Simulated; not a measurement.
# SnIr: a listed cell, distorted in several ways

How do energy, forces, pressure and gap of SnIr change under swapped elements, distortions that keep the symmetry? Each case is one self-consistent run.

Program: an electronic-structure code. Level of theory: DFT PBE, scalar-relativistic, plane waves, PAW. These are calculated values, not measurements.

1 further run of the same task is left out (set aside as unsound or not needed).

**1. Starting point**

Symmetry: P6_3/mmc, No. 194, hexagonal system. Conventional cell: a = 3.980 Å, b = 3.980 Å, c = 5.630 Å, α = 90.00°, β = 90.00°, γ = 120.00°. Sn (site symmetry -6m2) has 6 Ir at 2.69 Å as nearest neighbours. Around Ir (site symmetry -3m) lie 6 Sn at 2.69 Å and 2 Ir at 2.81 Å.

As a file:

```xyz
4
Lattice="3.9800 0.0000 0.0000 -1.9900 3.4468 0.0000 0.0000 0.0000 5.6300" Properties=species:S:1:pos:R:3 pbc="T T T"
Sn    0.0000    2.2979    1.4075
Sn    1.9900    1.1489    4.2225
Ir    0.0000    0.0000    0.0000
Ir    0.0000    0.0000    2.8150
```

The structure comes from the Crystallography Open Database.

**2. One element swapped, cell strained: Ir → Co, first probe**

The change: Co takes all sites of Ir, and lengths are scaled by 0.968 as a first guess of the size; strain xx, yy, zz, yz, xz, xy = +4.3, +4.3, -1.7, +0.0, +0.0, +0.0 %.

Contents of input.yaml:

```yaml
crystal:
  lattice:
    - [4.0182878267, 0.0, 0.0]
    - [-2.0091439134, 3.4799393377, 0.0]
    - [0.0, 0.0, 5.3572194625]
  atoms:
    - { symbol: Sn, position: [0.3333333333, 0.6666666667, 0.25] }
    - { symbol: Sn, position: [0.6666666667, 0.3333333333, 0.75] }
    - { symbol: Co, position: [0.0, 0.0, 0.0], spin: 3.0 }
    - { symbol: Co, position: [0.0, 0.0, 0.5], spin: 3.0 }
basis:
  ecutwfc: 420
kpoints:
  mp_grid: { grid: [6, 6, 4] }
hamiltonian:
  xc: pbe
scf:
  occupations: { method: gaussian, width: 0.1 }
  lower_state_search: "off"
output:
  forces: true
  stress: true
  eigenvalues: true
  populations: true
magnetization:
  spin_polarized: true
```

The program printed, shortened:

```text
[...]
SCF converged after 15 iterations
Magnetization: 1.1051 μB (31.5525 up, 30.4475 down)
Absolute magnetization: 1.4098 μB (∫|ρ↑−ρ↓|, with the PAW one-centre terms)
Spin contamination: 0.0340 ħ² per cell (⟨S²⟩ above its minimum at these occupations)
Per-site moments (μB) at R_I (Å): [(-0.024495582283146924, 1.1050034936929503), (-0.02449558228314687, 1.1050034936929503), (0.6250787993206458, 1.104926514140625), (0.6250787993206461, 1.104926514140625)]
Free energy (F): -22300.523508 eV
[...]
E sigma→0 (E₀):  -22300.511056 eV
Entropy (-TS):   -0.024905 eV (-6.226 meV/atom)
Fermi energy:    12.748106 eV
[...]
--- Forces (eV/Å), atoms counted from 1 ---
  atom   1  Sn    -0.00000000    -0.00000000     0.00000000
  atom   2  Sn    -0.00000000     0.00000000     0.00000000
  atom   3  Co     0.00000000     0.00000000     0.00000000
  atom   4  Co     0.00000000    -0.00000000     0.00000000
[...]
--- Stress (GPa, compression-positive) ---
       -6.383173       0.000000       0.000000
       -0.000000      -6.383173       0.000000
        0.000000       0.000000     -10.214968
  P = ⅓ Tr σ = -7.6604 GPa (-76.604 kbar)
--- Band table (eV; the first three rows and the last of 42) ---
[...]
--- Löwdin populations: 4 sites ---
  site symbol       q [e]    m [muB]
     0     Sn     14.1693    -0.0633
     1     Sn     14.1693    -0.0633
     2     Co     16.6543     0.6262
     3     Co     16.6543     0.6262
  spilling = 0.005689 (of n_electrons = 62.000000)
```

It took 6.2 s on 1 thread of an x86-64 CPU, shared host; peak memory 0.43 GiB.

Per atom:

| atom | moment in the atom's sphere (μB) | Löwdin electrons |
| --- | --- | --- |
| Sn1 | -0.02 | 14.17 |
| Sn2 | -0.02 | 14.17 |
| Co3 | 0.63 | 16.65 |
| Co4 | 0.63 | 16.65 |

The Löwdin counts miss 0.35 of the 62 electrons, which the atomic orbitals do not span, so they are no charges.

**3. One element swapped, cell strained: Ir → Co**

Contents of input.yaml:

```yaml
crystal:
  lattice:
    - [4.0182878267, 0.0, 0.0]
    - [-2.0091439134, 3.4799393377, 0.0]
    - [0.0, 0.0, 5.3572194625]
  atoms:
    - { symbol: Sn, position: [0.3333333333, 0.6666666667, 0.25] }
    - { symbol: Sn, position: [0.6666666667, 0.3333333333, 0.75] }
    - { symbol: Co, position: [0.0, 0.0, 0.0], spin: 0.69 }
    - { symbol: Co, position: [0.0, 0.0, 0.5], spin: 0.69 }
basis:
  ecutwfc: 420
kpoints:
  mp_grid: { grid: [12, 12, 8] }
hamiltonian:
  xc: pbe
scf:
  occupations: { method: gaussian, width: 0.1 }
output:
  forces: true
  stress: true
  eigenvalues: true
  populations: true
magnetization:
  spin_polarized: true
```

The program printed, shortened:

```text
Warning: RAYON_NUM_THREADS=1 ignored (pool sized by the plan → 1); use --threads N
[...]
Pseudopotentials: kind: paw
Pseudopotential: Sn, paw, valence charge 14, recommended cutoff 420 eV (normal), Sn.paw
Pseudopotential: Co, paw, valence charge 17, recommended cutoff 420 eV (normal), Co.paw
Functional definition: PBE
[...]
Crystal: 4 atoms, lattice volume = 74.912 Å³
Basis set: ecut = 420 eV, 1457 PW (Γ), exchange–correlation on 54×54×72 points (8 copies of the dense FFT grid, shifted against one another)
Bands: 39, of which v1, the nominal top of the filled ones, is band 31 counted from 1 (30 counted from 0)
Symmetry: 24 space group operations
Space group: P63/mmc (ITA 194), of the structure as read, at distance tolerance 4.2e-5 Å
Magnetic group: BNS 194.263 (UNI 1493), of the structure as read, at distance tolerance 4.2e-5 Å
k-points: 95 of 1152
[...]
Starting moments: Σ|m| = 1.38 μB on 2 of 4 sites
[...]
Free energy (F): -22300.511637 eV
[...]
E sigma→0 (E₀):  -22300.496883 eV
Entropy (-TS):   -0.029507 eV (-7.377 meV/atom)
Fermi energy:    12.715443 eV
[...]
--- Forces (eV/Å), atoms counted from 1 ---
  atom   1  Sn    -0.00000000    -0.00000000     0.00000000
  atom   2  Sn     0.00000000     0.00000000     0.00000000
  atom   3  Co     0.00000000    -0.00000000    -0.00000000
  atom   4  Co    -0.00000000     0.00000000     0.00000000
[...]
--- Stress (GPa, compression-positive) ---
       -6.561863      -0.000000       0.000000
        0.000000      -6.561863       0.000000
        0.000000       0.000000     -10.335619
  P = ⅓ Tr σ = -7.8198 GPa (-78.198 kbar)
--- Band table (eV; the first three rows and the last of 190) ---
[...]
--- Löwdin populations: 4 sites ---
  site symbol       q [e]    m [muB]
     0     Sn     14.1667    -0.0629
     1     Sn     14.1667    -0.0629
     2     Co     16.6571     0.5418
     3     Co     16.6571     0.5418
  spilling = 0.005685 (of n_electrons = 62.000000)
```

Wall time 26 s (1 thread of an x86-64 CPU, shared host); peak memory 0.68 GiB.

By site:

| atom | moment in the atom's sphere (μB) | Löwdin electrons |
| --- | --- | --- |
| Sn1 | -0.02 | 14.17 |
| Sn2 | -0.02 | 14.17 |
| Co3 | 0.54 | 16.66 |
| Co4 | 0.54 | 16.66 |

The Löwdin counts miss 0.35 of the 62 electrons, which the atomic orbitals do not span, so they are no charges.

**4. A distortion that keeps the symmetry**

The change: strain xx, yy, zz, yz, xz, xy = -0.1, -0.1, +5.9, +0.0, +0.0, +0.0 %.

Contents of input.yaml:

```yaml
crystal:
  lattice:
    - [3.9742683213, 0.0, 0.0]
    - [-1.9871341606, 3.4418173277, 0.0]
    - [0.0, 0.0, 5.9596928]
  atoms:
    - { symbol: Sn, position: [0.3333333333, 0.6666666667, 0.25] }
    - { symbol: Sn, position: [0.6666666667, 0.3333333333, 0.75] }
    - { symbol: Ir, position: [0.0, 0.0, 0.0] }
    - { symbol: Ir, position: [0.0, 0.0, 0.5] }
basis:
  ecutwfc: 420
kpoints:
  mp_grid: { grid: [12, 12, 8] }
hamiltonian:
  xc: pbe
scf:
  occupations: { method: gaussian, width: 0.1 }
output:
  forces: true
  stress: true
  eigenvalues: true
```

The program printed, shortened:

```text
Warning: RAYON_NUM_THREADS=1 ignored (pool sized by the plan → 1); use --threads N
[...]
[... 2 set-up lines as earlier in the session ...]
Pseudopotential: Ir, paw, valence charge 17, recommended cutoff 420 eV (normal), Ir.paw
[... 1 set-up line as earlier in the session ...]
[...]
Crystal: 4 atoms, lattice volume = 81.521 Å³
Basis set: ecut = 420 eV, 1591 PW (Γ), exchange–correlation on 54×54×80 points (8 copies of the dense FFT grid, shifted against one another)
Bands: 38, of which v1, the nominal top of the filled ones, is band 31 counted from 1 (30 counted from 0)
[... 1 set-up line as earlier in the session ...]
Space group: P63/mmc (ITA 194), of the structure as read, at distance tolerance 4.3e-5 Å
k-points: 95 of 1152
[...]
SCF iter   1: F=—  HF=-35919.727392 eV  |F-HF|=—  |Δ(HF+E_count)|=         —  Δρ=3.34e-3  dr2=6.06e-3  ethr=1.77e-3  ⟨swp⟩=6.4  Hψ=14373  notcnv=0  defer=8
[...]
SCF iter   6: F=-35919.727578 eV  HF=-35919.727578 eV  |F-HF|=5.09e-10  |Δ(HF+E_count)|=   8.00e-9  Δρ=5.85e-6  dr2=2.80e-8  ethr=1.61e-10  ⟨swp⟩=8.2  Hψ=14086  notcnv=0
[...]
SCF converged after 6 iterations
Free energy (F): -35919.727578 eV
[...]
E sigma→0 (E₀):  -35919.723498 eV
Entropy (-TS):   -0.008159 eV (-2.040 meV/atom)
Fermi energy:    15.433486 eV
[...]
--- Forces (eV/Å), atoms counted from 1 ---
  atom   1  Sn    -0.00000000    -0.00000000     0.00000000
  atom   2  Sn     0.00000000     0.00000000     0.00000000
  atom   3  Ir    -0.00000000     0.00000000     0.00000000
  atom   4  Ir    -0.00000000     0.00000000     0.00000000
[...]
--- Stress (GPa, compression-positive) ---
       -1.080774      -0.000000       0.000000
       -0.000000      -1.080774       0.000000
        0.000000       0.000000      -9.917519
  P = ⅓ Tr σ = -4.0264 GPa (-40.264 kbar)
--- Band table (eV; the first three rows and the last of 95) ---
[...]
```

It took 6.2 s on 1 thread of an x86-64 CPU, shared host; peak memory 0.54 GiB.

**5. A distortion that keeps the symmetry**

The change: strain xx, yy, zz, yz, xz, xy = -0.7, -0.7, -3.7, +0.0, +0.0, +0.0 %.

input.yaml, as its differences from that of step 4:

```diff
@@ -2,5 +2,5 @@
   lattice:
-    - [3.9742683213, 0.0, 0.0]
-    - [-1.9871341606, 3.4418173277, 0.0]
-    - [0.0, 0.0, 5.9596928]
+    - [3.9530947238, 0.0, 0.0]
+    - [-1.9765473619, 3.4234804544, 0.0]
+    - [0.0, 0.0, 5.4230412]
   atoms:
```

The program printed, shortened:

```text
Warning: RAYON_NUM_THREADS=1 ignored (pool sized by the plan → 1); use --threads N
[...]
[... 4 set-up lines as earlier in the session ...]
[...]
Crystal: 4 atoms, lattice volume = 73.392 Å³
Basis set: ecut = 420 eV, 1471 PW (Γ), exchange–correlation on 54×54×80 points (8 copies of the dense FFT grid, shifted against one another)
Bands: 38, of which v1, the nominal top of the filled ones, is band 31 counted from 1 (30 counted from 0)
[... 2 set-up lines as earlier in the session ...]
k-points: 95 of 1152
[...]
SCF iter   1: F=—  HF=-35919.534998 eV  |F-HF|=—  |Δ(HF+E_count)|=         —  Δρ=3.04e-3  dr2=3.50e-3  ethr=1.77e-3  ⟨swp⟩=6.2  Hψ=14270  notcnv=0  defer=6
[...]
SCF iter   6: F=-35919.535030 eV  HF=-35919.535030 eV  |F-HF|=8.44e-10  |Δ(HF+E_count)|=   8.91e-9  Δρ=5.01e-6  dr2=2.03e-8  ethr=1.61e-10  ⟨swp⟩=8.0  Hψ=14459  notcnv=0
[...]
SCF converged after 6 iterations
Free energy (F): -35919.535030 eV
[...]
E sigma→0 (E₀):  -35919.531245 eV
Entropy (-TS):   -0.007570 eV (-1.893 meV/atom)
Fermi energy:    17.620859 eV
[...]
--- Forces (eV/Å), atoms counted from 1 ---
  atom   1  Sn     0.00000000     0.00000000    -0.00000000
  atom   2  Sn     0.00000000    -0.00000000     0.00000000
  atom   3  Ir     0.00000000    -0.00000000     0.00000000
  atom   4  Ir     0.00000000    -0.00000000     0.00000000
[...]
--- Stress (GPa, compression-positive) ---
       14.192935       0.000000       0.000000
       -0.000000      14.192935       0.000000
        0.000000       0.000000      20.874320
  P = ⅓ Tr σ = 16.4201 GPa (164.201 kbar)
--- Band table (eV; the first three rows and the last of 95) ---
[...]
```

Run time: 6 s. Hardware: 1 thread of an x86-64 CPU, shared host; peak memory 0.53 GiB.

**6. All points side by side**

```
step                                         case  energy (meV/atom)  pressure (GPa)  largest force (eV/Å)  gap on the mesh (eV)
   3  one element swapped, cell strained: Ir → Co                n/a            -7.8                  0.00                  0.00
   4         a distortion that keeps the symmetry               +0.0            -4.0                  0.00                  0.00
   5         a distortion that keeps the symmetry              +48.1            16.4                  0.00                  0.00
```

Energies are counted from step 4, with the smearing taken to zero. Other atoms or functionals have another zero of energy (n/a). A gap of 0.00 means none on the mesh at this level.

The distorted cells of the listed formula and level show no gap on the mesh. Spin-orbit coupling is left out for Ir.
